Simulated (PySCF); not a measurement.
# From one method to the next for Pb (triplet)

Starting from one script, swap the method and compare what comes out for Pb (triplet).

Computed with PySCF 2.14.0. Level: method and basis as typed in the scripts.

6 further runs of the same task are left out: 1 for a known fault of the program, 5 that didn't finish.

### Step 1. The atom

Pb (triplet): 1 atom, charge 0, spin multiplicity 3.

### Step 2. Base script

input.py

```python
from pyscf import gto, scf, mp

mol = gto.M(
    atom='Pb 0 0 0',
    basis='jorge-dzp',
    charge=0,
    spin=2,
    symmetry=True,
    verbose=4,
)
mf = scf.UHF(mol)
mf.kernel()
mp.MP2(mf).kernel()
mf.dip_moment()
print('orbital energies (hartree):', [e[max(0, n-3):n+3].round(4) for e, n in zip(mf.mo_energy, mol.nelec)])
```

The run is started by

```
$ OMP_NUM_THREADS=1 python input.py
```

The program printed:

```text
[lines on the frontier levels of each cycle are left out]
PySCF version 2.14.0

[INPUT] verbose = 4
[INPUT] num. atoms = 1
[INPUT] num. electrons = 82
[INPUT] charge = 0
[INPUT] spin (= nelec alpha-beta = 2S) = 2
[INPUT] symmetry True subgroup None
[INPUT] Mole.unit = angstrom
[INPUT] Symbol           X                Y                Z      unit          X                Y                Z       unit  Magmom
[INPUT]  1 Pb     0.000000000000   0.000000000000   0.000000000000 AA    0.000000000000   0.000000000000   0.000000000000 Bohr   0.0

nuclear repulsion = 0
point group symmetry = SO3
symmetry origin: [0. 0. 0.]
symmetry axis x: [1. 0. 0.]
symmetry axis y: [0. 1. 0.]
symmetry axis z: [0. 0. 1.]
num. orbitals of irrep s+0 = 8
num. orbitals of irrep p-1 = 7
num. orbitals of irrep p+0 = 7
num. orbitals of irrep p+1 = 7
num. orbitals of irrep d-2 = 4
num. orbitals of irrep d-1 = 4
num. orbitals of irrep d+0 = 4
num. orbitals of irrep d+1 = 4
num. orbitals of irrep d+2 = 4
num. orbitals of irrep f-3 = 2
num. orbitals of irrep f-2 = 2
num. orbitals of irrep f-1 = 2
num. orbitals of irrep f+0 = 2
num. orbitals of irrep f+1 = 2
num. orbitals of irrep f+2 = 2
num. orbitals of irrep f+3 = 2
number of shells = 21
number of NR pGTOs = 148
number of NR cGTOs = 63
basis = jorge-dzp
ecp = {}

******** <class 'pyscf.scf.uhf_symm.SymAdaptedUHF'> ********
method = SymAdaptedUHF
initial guess = minao
damping factor = 0
level_shift factor = 0
DIIS = <class 'pyscf.scf.diis.CDIIS'>
diis_start_cycle = 1
diis_space = 8
diis_damp = 0
SCF conv_tol = 1e-09
SCF conv_tol_grad = None
SCF max_cycles = 50
direct_scf = True
direct_scf_tol = 1e-13
number electrons alpha = 42  beta = 40
Freeze 0 electrons in irreps []
    82 free electrons in irreps s+0 p-1 p+0 p+1 d-2 d-1 d+0 d+1 d+2 f-3 f-2 f-1 f+0 f+1 f+2 f+3
Set gradient conv threshold to 3.16228e-05
init E= -18580.1586299185

cycle= 1 E= -19511.9130203396  delta_E= -932  |g|= 4.46  |ddm|= 4.16
cycle= 2 E= -19511.9833986302  delta_E= -0.0704  |g|= 0.142  |ddm|= 0.908
cycle= 3 E= -19511.9847400704  delta_E= -0.00134  |g|= 0.0248  |ddm|= 0.0911
cycle= 4 E= -19511.9848749813  delta_E= -0.000135  |g|= 0.00518  |ddm|= 0.0603
cycle= 5 E= -19511.984887081  delta_E= -1.21e-05  |g|= 0.000961  |ddm|= 0.0135
cycle= 6 E= -19511.9848891624  delta_E= -2.08e-06  |g|= 0.000157  |ddm|= 0.0105
cycle= 7 E= -19511.984889219  delta_E= -5.66e-08  |g|= 1.59e-05  |ddm|= 0.00216
cycle= 8 E= -19511.9848892193  delta_E= -2.69e-10  |g|= 1.93e-06  |ddm|= 0.000139
Extra cycle  E= -19511.9848892193  delta_E= -1.46e-11  |g|= 5.89e-07  |ddm|= 1.04e-05
converged SCF energy = -19511.9848892193  <S^2> = 2.0008585  2S+1 = 3.0005723

******** <class 'pyscf.mp.ump2.UMP2'> ********
nocc = (np.int64(42), np.int64(40)), nmo = (63, 63)
E(UMP2) = -19512.425776336  E_corr = -0.440887116672475
E(SCS-UMP2) = -19512.3774010267  E_corr = -0.392511807338006
E_corr(same-spin) = -0.157560845387267
E_corr(oppo-spin) = -0.283326271285208
Dipole moment(X, Y, Z, Debye):  0.00000,  0.00000,  0.00000
orbital energies (hartree): [array([-0.5189, -0.2532, -0.2532, -0.021 ,  0.2998,  0.3219]), array([-1.1372, -1.1324, -0.3946,  0.0119,  0.0438,  0.0438])]
```

Wall time 2.3 s (1 thread of Arm Neoverse V1, shared host); peak memory 0.17 GiB.

In short: E(SCF) = -19511.984889 Eh, 8 cycles, E(MP2) − E(SCF) = -0.44089 Eh, ⟨S²⟩ = 2.001.

No relativity is included for the heavy element. The triplet is typed in the script; nothing here shows that it is the ground state.

### Step 3. M06l (UKS)

Variant 1 changes functional: none (Hartree–Fock) → m06l; SCF type: UHF → UKS; step after the SCF: mp2 → analyze.

input.py

```python
from pyscf import gto, dft

mol = gto.M(
    atom='Pb 0 0 0',
    basis='jorge-dzp',
    charge=0,
    spin=2,
    symmetry=True,
    verbose=4,
)
mf = dft.UKS(mol, xc='m06l')
mf.kernel()
mf.analyze()
print('orbital energies (hartree):', [e[max(0, n-3):n+3].round(4) for e, n in zip(mf.mo_energy, mol.nelec)])
```

The run is started by

```
$ OMP_NUM_THREADS=1 python input.py
```

The program printed:

```text
[lines on the frontier levels of each cycle are left out]
PySCF version 2.14.0

[INPUT] verbose = 4
[INPUT] num. atoms = 1
[INPUT] num. electrons = 82
[INPUT] charge = 0
[INPUT] spin (= nelec alpha-beta = 2S) = 2
[INPUT] symmetry True subgroup None
[INPUT] Mole.unit = angstrom
[INPUT] Symbol           X                Y                Z      unit          X                Y                Z       unit  Magmom
[INPUT]  1 Pb     0.000000000000   0.000000000000   0.000000000000 AA    0.000000000000   0.000000000000   0.000000000000 Bohr   0.0

nuclear repulsion = 0
point group symmetry = SO3
symmetry origin: [0. 0. 0.]
symmetry axis x: [1. 0. 0.]
symmetry axis y: [0. 1. 0.]
symmetry axis z: [0. 0. 1.]
num. orbitals of irrep s+0 = 8
num. orbitals of irrep p-1 = 7
num. orbitals of irrep p+0 = 7
num. orbitals of irrep p+1 = 7
num. orbitals of irrep d-2 = 4
num. orbitals of irrep d-1 = 4
num. orbitals of irrep d+0 = 4
num. orbitals of irrep d+1 = 4
num. orbitals of irrep d+2 = 4
num. orbitals of irrep f-3 = 2
num. orbitals of irrep f-2 = 2
num. orbitals of irrep f-1 = 2
num. orbitals of irrep f+0 = 2
num. orbitals of irrep f+1 = 2
num. orbitals of irrep f+2 = 2
num. orbitals of irrep f+3 = 2
number of shells = 21
number of NR pGTOs = 148
number of NR cGTOs = 63
basis = jorge-dzp
ecp = {}

******** <class 'pyscf.dft.uks_symm.SymAdaptedUKS'> ********
method = SymAdaptedUKS
initial guess = minao
damping factor = 0
level_shift factor = 0
DIIS = <class 'pyscf.scf.diis.CDIIS'>
diis_start_cycle = 1
diis_space = 8
diis_damp = 0
SCF conv_tol = 1e-09
SCF conv_tol_grad = None
SCF max_cycles = 50
direct_scf = True
direct_scf_tol = 1e-13
number electrons alpha = 42  beta = 40
XC library pyscf.dft.libxc version 7.0.0
    S. Lehtola, C. Steigemann, M. J.T. Oliveira, and M. A.L. Marques.,  SoftwareX 7, 1–5 (2018)
XC functionals = m06l
    Y. Zhao and D. G. Truhlar.,  J. Chem. Phys. 125, 194101 (2006)
    Y. Zhao and D. G. Truhlar.,  J. Chem. Phys. 125, 194101 (2006)
    Y. Zhao and D. G. Truhlar.,  Theor. Chem. Acc. 120, 215 (2008)
radial grids:
    Treutler-Ahlrichs [JCP 102, 346 (1995); DOI:10.1063/1.469408] (M4) radial grids

becke partition: Becke, JCP 88, 2547 (1988); DOI:10.1063/1.454033
pruning grids: <function nwchem_prune>
grids dens level: 3
symmetrized grids: True
atomic radii adjust function: <function treutler_atomic_radii_adjust>
small_rho_cutoff = 0
Freeze 0 electrons in irreps []
    82 free electrons in irreps s+0 p-1 p+0 p+1 d-2 d-1 d+0 d+1 d+2 f-3 f-2 f-1 f+0 f+1 f+2 f+3
Set gradient conv threshold to 3.16228e-05
tot grids = 23232
init E= -18586.1180783345

cycle= 1 E= -19515.961972207  delta_E= -930  |g|= 11.8  |ddm|= 4.26
cycle= 2 E= -19516.0877192525  delta_E= -0.126  |g|= 0.329  |ddm|= 1.17
cycle= 3 E= -19516.0933929701  delta_E= -0.00567  |g|= 0.131  |ddm|= 0.587
cycle= 4 E= -19516.0971620714  delta_E= -0.00377  |g|= 0.018  |ddm|= 0.257
cycle= 5 E= -19516.0972151077  delta_E= -5.3e-05  |g|= 0.000547  |ddm|= 0.0211
cycle= 6 E= -19516.0972152225  delta_E= -1.15e-07  |g|= 3.23e-05  |ddm|= 0.00169
cycle= 7 E= -19516.0972152231  delta_E= -6.18e-10  |g|= 2.41e-06  |ddm|= 0.000222
Extra cycle  E= -19516.0972152231  delta_E= -1.46e-11  |g|= 1.53e-06  |ddm|= 2.86e-05
converged SCF energy = -19516.0972152231  <S^2> = 2.0017052  2S+1 = 3.0011366
**** SCF Summaries ****
Total Energy =                      -19516.097215223089734
Nuclear Repulsion Energy =               0.000000000000000
One-electron Energy =               -26891.013226802682766
Two-electron Energy =                 7374.916011579592123
Two-electron Coulomb Energy =         7737.504351722317551
DFT Exchange-Correlation Energy =     -362.588340142725087
TODO: total wave-function symmetry for SO3
alpha occupancy for each irrep:    s+0  p-1  p+0  p+1  d-2  d-1  d+0  d+1  d+2  f-3  f-2  f-1  f+0  f+1  f+2  f+3
                                    12    0    0    0    0    0    0    0    0    0    0    0    0    0    0    0
beta  occupancy for each irrep:    s+0  p-1  p+0  p+1  d-2  d-1  d+0  d+1  d+2  f-3  f-2  f-1  f+0  f+1  f+2  f+3
                                    12    0    0    0    0    0    0    0    0    0    0    0    0    0    0    0
**** MO energy ****
alpha MO #1 (s+0 #1), energy= -2907.1305242171 occ= 1
alpha MO #2 (s+0 #2), energy= -492.260612040439 occ= 1
alpha MO #3 (p+1 #1), energy= -473.912852399608 occ= 1
alpha MO #4 (p-1 #1), energy= -473.912405550442 occ= 1
alpha MO #5 (p+0 #1), energy= -473.912382720037 occ= 1
alpha MO #6 (s+0 #3), energy= -118.313764968096 occ= 1
alpha MO #7 (p+1 #2), energy= -109.088608061686 occ= 1
alpha MO #8 (p-1 #2), energy= -109.086712833987 occ= 1
alpha MO #9 (p+0 #2), energy= -109.086653215119 occ= 1
alpha MO #10 (d+2 #1), energy= -93.3865675807699 occ= 1
alpha MO #11 (d-2 #1), energy= -93.3865651838776 occ= 1
alpha MO #12 (d+1 #1), energy= -93.38653290097 occ= 1
alpha MO #13 (d+0 #1), energy= -93.385772930119 occ= 1
alpha MO #14 (d-1 #1), energy= -93.3854079031659 occ= 1
alpha MO #15 (s+0 #4), energy= -26.596317110474 occ= 1
alpha MO #16 (p+1 #3), energy= -22.6574937134288 occ= 1
alpha MO #17 (p-1 #3), energy= -22.6524888615585 occ= 1
alpha MO #18 (p+0 #3), energy= -22.6523889919637 occ= 1
alpha MO #19 (d-2 #2), energy= -15.0468721717905 occ= 1
alpha MO #20 (d+2 #2), energy= -15.0468623332699 occ= 1
alpha MO #21 (d+1 #2), energy= -15.0468203327691 occ= 1
alpha MO #22 (d+0 #2), energy= -15.0442412615586 occ= 1
alpha MO #23 (d-1 #2), energy= -15.0429826202155 occ= 1
alpha MO #24 (f-3 #1), energy= -5.9343492653972 occ= 1
alpha MO #25 (f+3 #1), energy= -5.93434830976644 occ= 1
alpha MO #26 (f+1 #1), energy= -5.93371515836464 occ= 1
alpha MO #27 (f-2 #1), energy= -5.93289704426774 occ= 1
alpha MO #28 (f+2 #1), energy= -5.93289349072977 occ= 1
alpha MO #29 (f+0 #1), energy= -5.9317292424984 occ= 1
alpha MO #30 (f-1 #1), energy= -5.93032684502294 occ= 1
alpha MO #31 (s+0 #5), energy= -4.42310850059302 occ= 1
alpha MO #32 (p+1 #4), energy= -3.11926854924802 occ= 1
alpha MO #33 (p-1 #4), energy= -3.10605925429208 occ= 1
alpha MO #34 (p+0 #4), energy= -3.10598590456139 occ= 1
alpha MO #35 (d-2 #3), energy= -0.870845059810911 occ= 1
alpha MO #36 (d+1 #3), energy= -0.870829142701252 occ= 1
alpha MO #37 (d+2 #3), energy= -0.870319477471968 occ= 1
alpha MO #38 (d+0 #3), energy= -0.86288128044717 occ= 1
alpha MO #39 (d-1 #3), energy= -0.859178892521349 occ= 1
alpha MO #40 (s+0 #6), energy= -0.359577433450649 occ= 1
alpha MO #41 (p+0 #5), energy= -0.141349976800029 occ= 1
alpha MO #42 (p-1 #5), energy= -0.141327271373513 occ= 1
alpha MO #43 (p+1 #5), energy= -0.13733390980542 occ= 0
alpha MO #44 (s+0 #7), energy= 0.168327902349319 occ= 0
alpha MO #45 (p+0 #6), energy= 0.206015216630675 occ= 0
alpha MO #46 (p-1 #6), energy= 0.206025729565511 occ= 0
alpha MO #47 (p+1 #6), energy= 0.223115439079734 occ= 0
alpha MO #48 (f-3 #2), energy= 1.61351864049003 occ= 0
alpha MO #49 (f+3 #2), energy= 1.61363564741537 occ= 0
alpha MO #50 (f+1 #2), energy= 1.6159287967563 occ= 0
alpha MO #51 (f+2 #2), energy= 1.61920877065252 occ= 0
alpha MO #52 (f-2 #2), energy= 1.61935733030871 occ= 0
alpha MO #53 (f+0 #2), energy= 1.62376114477744 occ= 0
alpha MO #54 (f-1 #2), energy= 1.62944719708253 occ= 0
alpha MO #55 (d-2 #4), energy= 1.79262015821942 occ= 0
alpha MO #56 (d+1 #4), energy= 1.79262057826779 occ= 0
alpha MO #57 (d+2 #4), energy= 1.7944775782734 occ= 0
alpha MO #58 (d+0 #4), energy= 1.79858709679754 occ= 0
alpha MO #59 (d-1 #4), energy= 1.80063972888697 occ= 0
alpha MO #60 (p+1 #7), energy= 125.885188026326 occ= 0
alpha MO #61 (p-1 #7), energy= 125.88713476347 occ= 0
alpha MO #62 (p+0 #7), energy= 125.887190497979 occ= 0
alpha MO #63 (s+0 #8), energy= 5528.96685453456 occ= 0
beta  MO #1 (s+0 #1), energy= -2907.12979978577 occ= 1
beta  MO #2 (s+0 #2), energy= -492.26057349883 occ= 1
beta  MO #3 (p+1 #1), energy= -473.912678564548 occ= 1
beta  MO #4 (p-1 #1), energy= -473.911765822138 occ= 1
beta  MO #5 (p+0 #1), energy= -473.911751100936 occ= 1
beta  MO #6 (s+0 #3), energy= -118.313536435759 occ= 1
beta  MO #7 (p+1 #2), energy= -109.088394670195 occ= 1
beta  MO #8 (p-1 #2), energy= -109.086202850026 occ= 1
beta  MO #9 (p+0 #2), energy= -109.086147114199 occ= 1
beta  MO #10 (d-2 #1), energy= -93.3861853307995 occ= 1
beta  MO #11 (d+2 #1), energy= -93.3861820332132 occ= 1
beta  MO #12 (d+1 #1), energy= -93.3861498955004 occ= 1
beta  MO #13 (d+0 #1), energy= -93.385224935115 occ= 1
beta  MO #14 (d-1 #1), energy= -93.3847818032458 occ= 1
beta  MO #15 (s+0 #4), energy= -26.5957500752902 occ= 1
beta  MO #16 (p+1 #3), energy= -22.6570714755653 occ= 1
beta  MO #17 (p-1 #3), energy= -22.6516186239251 occ= 1
beta  MO #18 (p+0 #3), energy= -22.651524544914 occ= 1
beta  MO #19 (d-2 #2), energy= -15.046220836625 occ= 1
beta  MO #20 (d+2 #2), energy= -15.0462107369254 occ= 1
beta  MO #21 (d+1 #2), energy= -15.046171790294 occ= 1
beta  MO #22 (d+0 #2), energy= -15.04336143965 occ= 1
beta  MO #23 (d-1 #2), energy= -15.0419859067708 occ= 1
beta  MO #24 (f-3 #1), energy= -5.93343655013084 occ= 1
beta  MO #25 (f+3 #1), energy= -5.93343553431921 occ= 1
beta  MO #26 (f+1 #1), energy= -5.93272410529744 occ= 1
beta  MO #27 (f-2 #1), energy= -5.93178052542059 occ= 1
beta  MO #28 (f+2 #1), energy= -5.93177397129414 occ= 1
beta  MO #29 (f+0 #1), energy= -5.93044432437657 occ= 1
beta  MO #30 (f-1 #1), energy= -5.92883207163224 occ= 1
beta  MO #31 (s+0 #5), energy= -4.42056099680711 occ= 1
beta  MO #32 (p+1 #4), energy= -3.11808963215482 occ= 1
beta  MO #33 (p-1 #4), energy= -3.10264182037757 occ= 1
beta  MO #34 (p+0 #4), energy= -3.10263234151084 occ= 1
beta  MO #35 (d-2 #3), energy= -0.864477769631599 occ= 1
beta  MO #36 (d+2 #3), energy= -0.864465989348234 occ= 1
beta  MO #37 (d+1 #3), energy= -0.864448374573361 occ= 1
beta  MO #38 (d+0 #3), energy= -0.854750949987468 occ= 1
beta  MO #39 (d-1 #3), energy= -0.849927285284682 occ= 1
beta  MO #40 (s+0 #6), energy= -0.328815965080817 occ= 1
beta  MO #41 (p+1 #5), energy= -0.131926141523437 occ= 0
beta  MO #42 (p-1 #5), energy= -0.112968007338878 occ= 0
beta  MO #43 (p+0 #5), energy= -0.112967467849828 occ= 0
beta  MO #44 (s+0 #7), energy= 0.181175472183816 occ= 0
beta  MO #45 (p+1 #6), energy= 0.230295586449529 occ= 0
beta  MO #46 (p-1 #6), energy= 0.249149376088809 occ= 0
beta  MO #47 (p+0 #6), energy= 0.249159776125396 occ= 0
beta  MO #48 (f-3 #2), energy= 1.6156697748048 occ= 0
beta  MO #49 (f+3 #2), energy= 1.61568154960842 occ= 0
beta  MO #50 (f+1 #2), energy= 1.61814339453222 occ= 0
beta  MO #51 (f-2 #2), energy= 1.62182640926772 occ= 0
beta  MO #52 (f+2 #2), energy= 1.62188488931369 occ= 0
beta  MO #53 (f+0 #2), energy= 1.62685653486241 occ= 0
beta  MO #54 (f-1 #2), energy= 1.63306758024246 occ= 0
beta  MO #55 (d+2 #4), energy= 1.8161514311455 occ= 0
beta  MO #56 (d+1 #4), energy= 1.81617045746976 occ= 0
beta  MO #57 (d-2 #4), energy= 1.81617647796142 occ= 0
beta  MO #58 (d+0 #4), energy= 1.82896696942588 occ= 0
beta  MO #59 (d-1 #4), energy= 1.83538752323513 occ= 0
beta  MO #60 (p+1 #7), energy= 125.885531738365 occ= 0
beta  MO #61 (p-1 #7), energy= 125.888143449008 occ= 0
beta  MO #62 (p+0 #7), energy= 125.888192631912 occ= 0
beta  MO #63 (s+0 #8), energy= 5528.96740231266 occ= 0
 ** Mulliken pop alpha/beta on meta-lowdin orthogonal AOs **
 ** Mulliken pop       alpha | beta **
pop of  0 Pb 1s        0.97662 | 0.97662
pop of  0 Pb 2s        0.97591 | 0.97591
pop of  0 Pb 3s        0.98765 | 0.98764
pop of  0 Pb 4s        0.99366 | 0.99361
pop of  0 Pb 5s        0.99507 | 0.99482
pop of  0 Pb 6s        0.98334 | 0.97175
pop of  0 Pb 7s        0.04959 | 0.05741
pop of  0 Pb 8s        0.03815 | 0.04224
pop of  0 Pb 2px       0.99765 | 0.99765
pop of  0 Pb 2py       0.99765 | 0.99765
pop of  0 Pb 2pz       0.99765 | 0.99765
pop of  0 Pb 3px       0.99714 | 0.99714
pop of  0 Pb 3py       0.99715 | 0.99714
pop of  0 Pb 3pz       0.99715 | 0.99714
pop of  0 Pb 4px       0.99620 | 0.99620
pop of  0 Pb 4py       0.99627 | 0.99620
pop of  0 Pb 4pz       0.99627 | 0.99620
pop of  0 Pb 5px       0.99701 | 0.99706
pop of  0 Pb 5py       0.99722 | 0.99711
pop of  0 Pb 5pz       0.99722 | 0.99711
pop of  0 Pb 6px       0.00036 | 0.00034
pop of  0 Pb 6py       0.99955 | 0.00031
pop of  0 Pb 6pz       0.99955 | 0.00031
pop of  0 Pb 7px       0.00320 | 0.00315
pop of  0 Pb 7py       0.00349 | 0.00309
pop of  0 Pb 7pz       0.00349 | 0.00309
pop of  0 Pb 8px       0.00844 | 0.00847
pop of  0 Pb 8py       0.00865 | 0.00850
pop of  0 Pb 8pz       0.00865 | 0.00850
pop of  0 Pb 3dxy      1.00000 | 1.00000
pop of  0 Pb 3dyz      1.00000 | 1.00000
pop of  0 Pb 3dz^2     1.00000 | 1.00000
pop of  0 Pb 3dxz      1.00000 | 1.00000
pop of  0 Pb 3dx2-y2    1.00000 | 1.00000
pop of  0 Pb 4dxy      0.99983 | 0.99983
pop of  0 Pb 4dyz      0.99983 | 0.99984
pop of  0 Pb 4dz^2     0.99983 | 0.99984
pop of  0 Pb 4dxz      0.99983 | 0.99983
pop of  0 Pb 4dx2-y2    0.99983 | 0.99983
pop of  0 Pb 5dxy      0.99995 | 0.99988
pop of  0 Pb 5dyz      0.99994 | 0.99982
pop of  0 Pb 5dz^2     0.99995 | 0.99984
pop of  0 Pb 5dxz      0.99995 | 0.99988
pop of  0 Pb 5dx2-y2    0.99995 | 0.99988
pop of  0 Pb 6dxy      0.00022 | 0.00029
pop of  0 Pb 6dyz      0.00023 | 0.00034
pop of  0 Pb 6dz^2     0.00023 | 0.00032
pop of  0 Pb 6dxz      0.00022 | 0.00029
pop of  0 Pb 6dx2-y2    0.00022 | 0.00029
pop of  0 Pb 4f-3      0.99970 | 0.99970
pop of  0 Pb 4f-2      0.99969 | 0.99969
pop of  0 Pb 4f-1      0.99969 | 0.99969
pop of  0 Pb 4f+0      0.99969 | 0.99969
pop of  0 Pb 4f+1      0.99970 | 0.99969
pop of  0 Pb 4f+2      0.99969 | 0.99969
pop of  0 Pb 4f+3      0.99970 | 0.99970
pop of  0 Pb 5f-3      0.00030 | 0.00030
pop of  0 Pb 5f-2      0.00031 | 0.00031
pop of  0 Pb 5f-1      0.00031 | 0.00031
pop of  0 Pb 5f+0      0.00031 | 0.00031
pop of  0 Pb 5f+1      0.00030 | 0.00031
pop of  0 Pb 5f+2      0.00031 | 0.00031
pop of  0 Pb 5f+3      0.00030 | 0.00030
In total            42.00000 | 40.00000
 ** Mulliken atomic charges   ( Nelec_alpha | Nelec_beta ) **
charge of  0Pb =      0.00000  (    42.00000     40.00000 )
Dipole moment(X, Y, Z, Debye):  0.00000,  0.00000,  0.00000
orbital energies (hartree): [array([-0.3596, -0.1413, -0.1413, -0.1373,  0.1683,  0.206 ]), array([-0.8548, -0.8499, -0.3288, -0.1319, -0.113 , -0.113 ])]
```

It took 5 s on 1 thread of Arm Neoverse V1, shared host.

This run: E(SCF) = -19516.097215 Eh, 7 cycles, ⟨S²⟩ = 2.002.

### Step 4. Stability test

Variant 2 changes step after the SCF: mp2 → stability; point-group symmetry: on → off.

Changes to input.py since step 2:

```diff
@@ -1,2 +1,2 @@
-from pyscf import gto, scf, mp
+from pyscf import gto, scf
 
@@ -7,3 +7,2 @@
     spin=2,
-    symmetry=True,
     verbose=4,
@@ -12,3 +11,3 @@
 mf.kernel()
-mp.MP2(mf).kernel()
+mf.stability(internal=True, external=True)
 mf.dip_moment()
```

The run is started by

```
$ OMP_NUM_THREADS=1 python input.py
```

The program printed:

```text
PySCF version 2.14.0

[INPUT] verbose = 4
[INPUT] num. atoms = 1
[INPUT] num. electrons = 82
[INPUT] charge = 0
[INPUT] spin (= nelec alpha-beta = 2S) = 2
[INPUT] symmetry False subgroup None
[INPUT] Mole.unit = angstrom
[INPUT] Symbol           X                Y                Z      unit          X                Y                Z       unit  Magmom
[INPUT]  1 Pb     0.000000000000   0.000000000000   0.000000000000 AA    0.000000000000   0.000000000000   0.000000000000 Bohr   0.0

nuclear repulsion = 0
number of shells = 21
number of NR pGTOs = 148
number of NR cGTOs = 63
basis = jorge-dzp
ecp = {}

******** <class 'pyscf.scf.uhf.UHF'> ********
method = UHF
initial guess = minao
damping factor = 0
level_shift factor = 0
DIIS = <class 'pyscf.scf.diis.CDIIS'>
diis_start_cycle = 1
diis_space = 8
diis_damp = 0
SCF conv_tol = 1e-09
SCF conv_tol_grad = None
SCF max_cycles = 50
direct_scf = True
direct_scf_tol = 1e-13
number electrons alpha = 42  beta = 40
Set gradient conv threshold to 3.16228e-05
init E= -18580.1586299185

[... the frontier-level lines of each cycle are left out ...]

cycle= 1 E= -19511.9130203396  delta_E= -932  |g|= 4.46  |ddm|= 4.16
cycle= 2 E= -19511.9838469888  delta_E= -0.0708  |g|= 0.142  |ddm|= 0.908
cycle= 3 E= -19511.9852177101  delta_E= -0.00137  |g|= 0.0249  |ddm|= 0.0926
cycle= 4 E= -19511.9853567222  delta_E= -0.000139  |g|= 0.00524  |ddm|= 0.0608
cycle= 5 E= -19511.9853697818  delta_E= -1.31e-05  |g|= 0.00102  |ddm|= 0.0139
cycle= 6 E= -19511.9853721122  delta_E= -2.33e-06  |g|= 0.000167  |ddm|= 0.011
cycle= 7 E= -19511.9853721763  delta_E= -6.41e-08  |g|= 1.67e-05  |ddm|= 0.00231
cycle= 8 E= -19511.9853721767  delta_E= -3.38e-10  |g|= 1.98e-06  |ddm|= 0.00015
Extra cycle  E= -19511.9853721767  delta_E= -1.82e-11  |g|= 6.18e-07  |ddm|= 1.03e-05
converged SCF energy = -19511.9853721767  <S^2> = 2.0011492  2S+1 = 3.0007661
uhf_internal: lowest eigs of H = [2.53610045e-06 3.05174993e-06 1.64070481e-01]
<class 'pyscf.scf.uhf.UHF'> wavefunction is stable in the internal stability analysis
uhf_real2complex: lowest eigs of H = [0.00143427 0.00143492 0.18197527]
<class 'pyscf.scf.uhf.UHF'> wavefunction is stable in the real -> complex stability analysis
uhf_external: lowest eigs of H = [9.99800489e-06 1.70613220e-02 1.70614595e-02]
<class 'pyscf.scf.uhf.UHF'> wavefunction is stable in the UHF/UKS -> GHF/GKS stability analysis
Dipole moment(X, Y, Z, Debye): -0.00000,  0.00000,  0.00000
orbital energies (hartree): [array([-0.5189, -0.2536, -0.2536, -0.0201,  0.3   ,  0.3217]), array([-1.1324, -1.1324, -0.3943,  0.0118,  0.044 ,  0.044 ])]
```

It took 3.8 s on 1 thread of Arm Neoverse V1, shared host.

Outcome: E(SCF) = -19511.985372 Eh (-0.0131 eV from the base), 8 cycles, ⟨S²⟩ = 2.001, internal stable; real -> complex stable; UHF/UKS -> GHF/GKS stable.

[end of part 1 of 3]
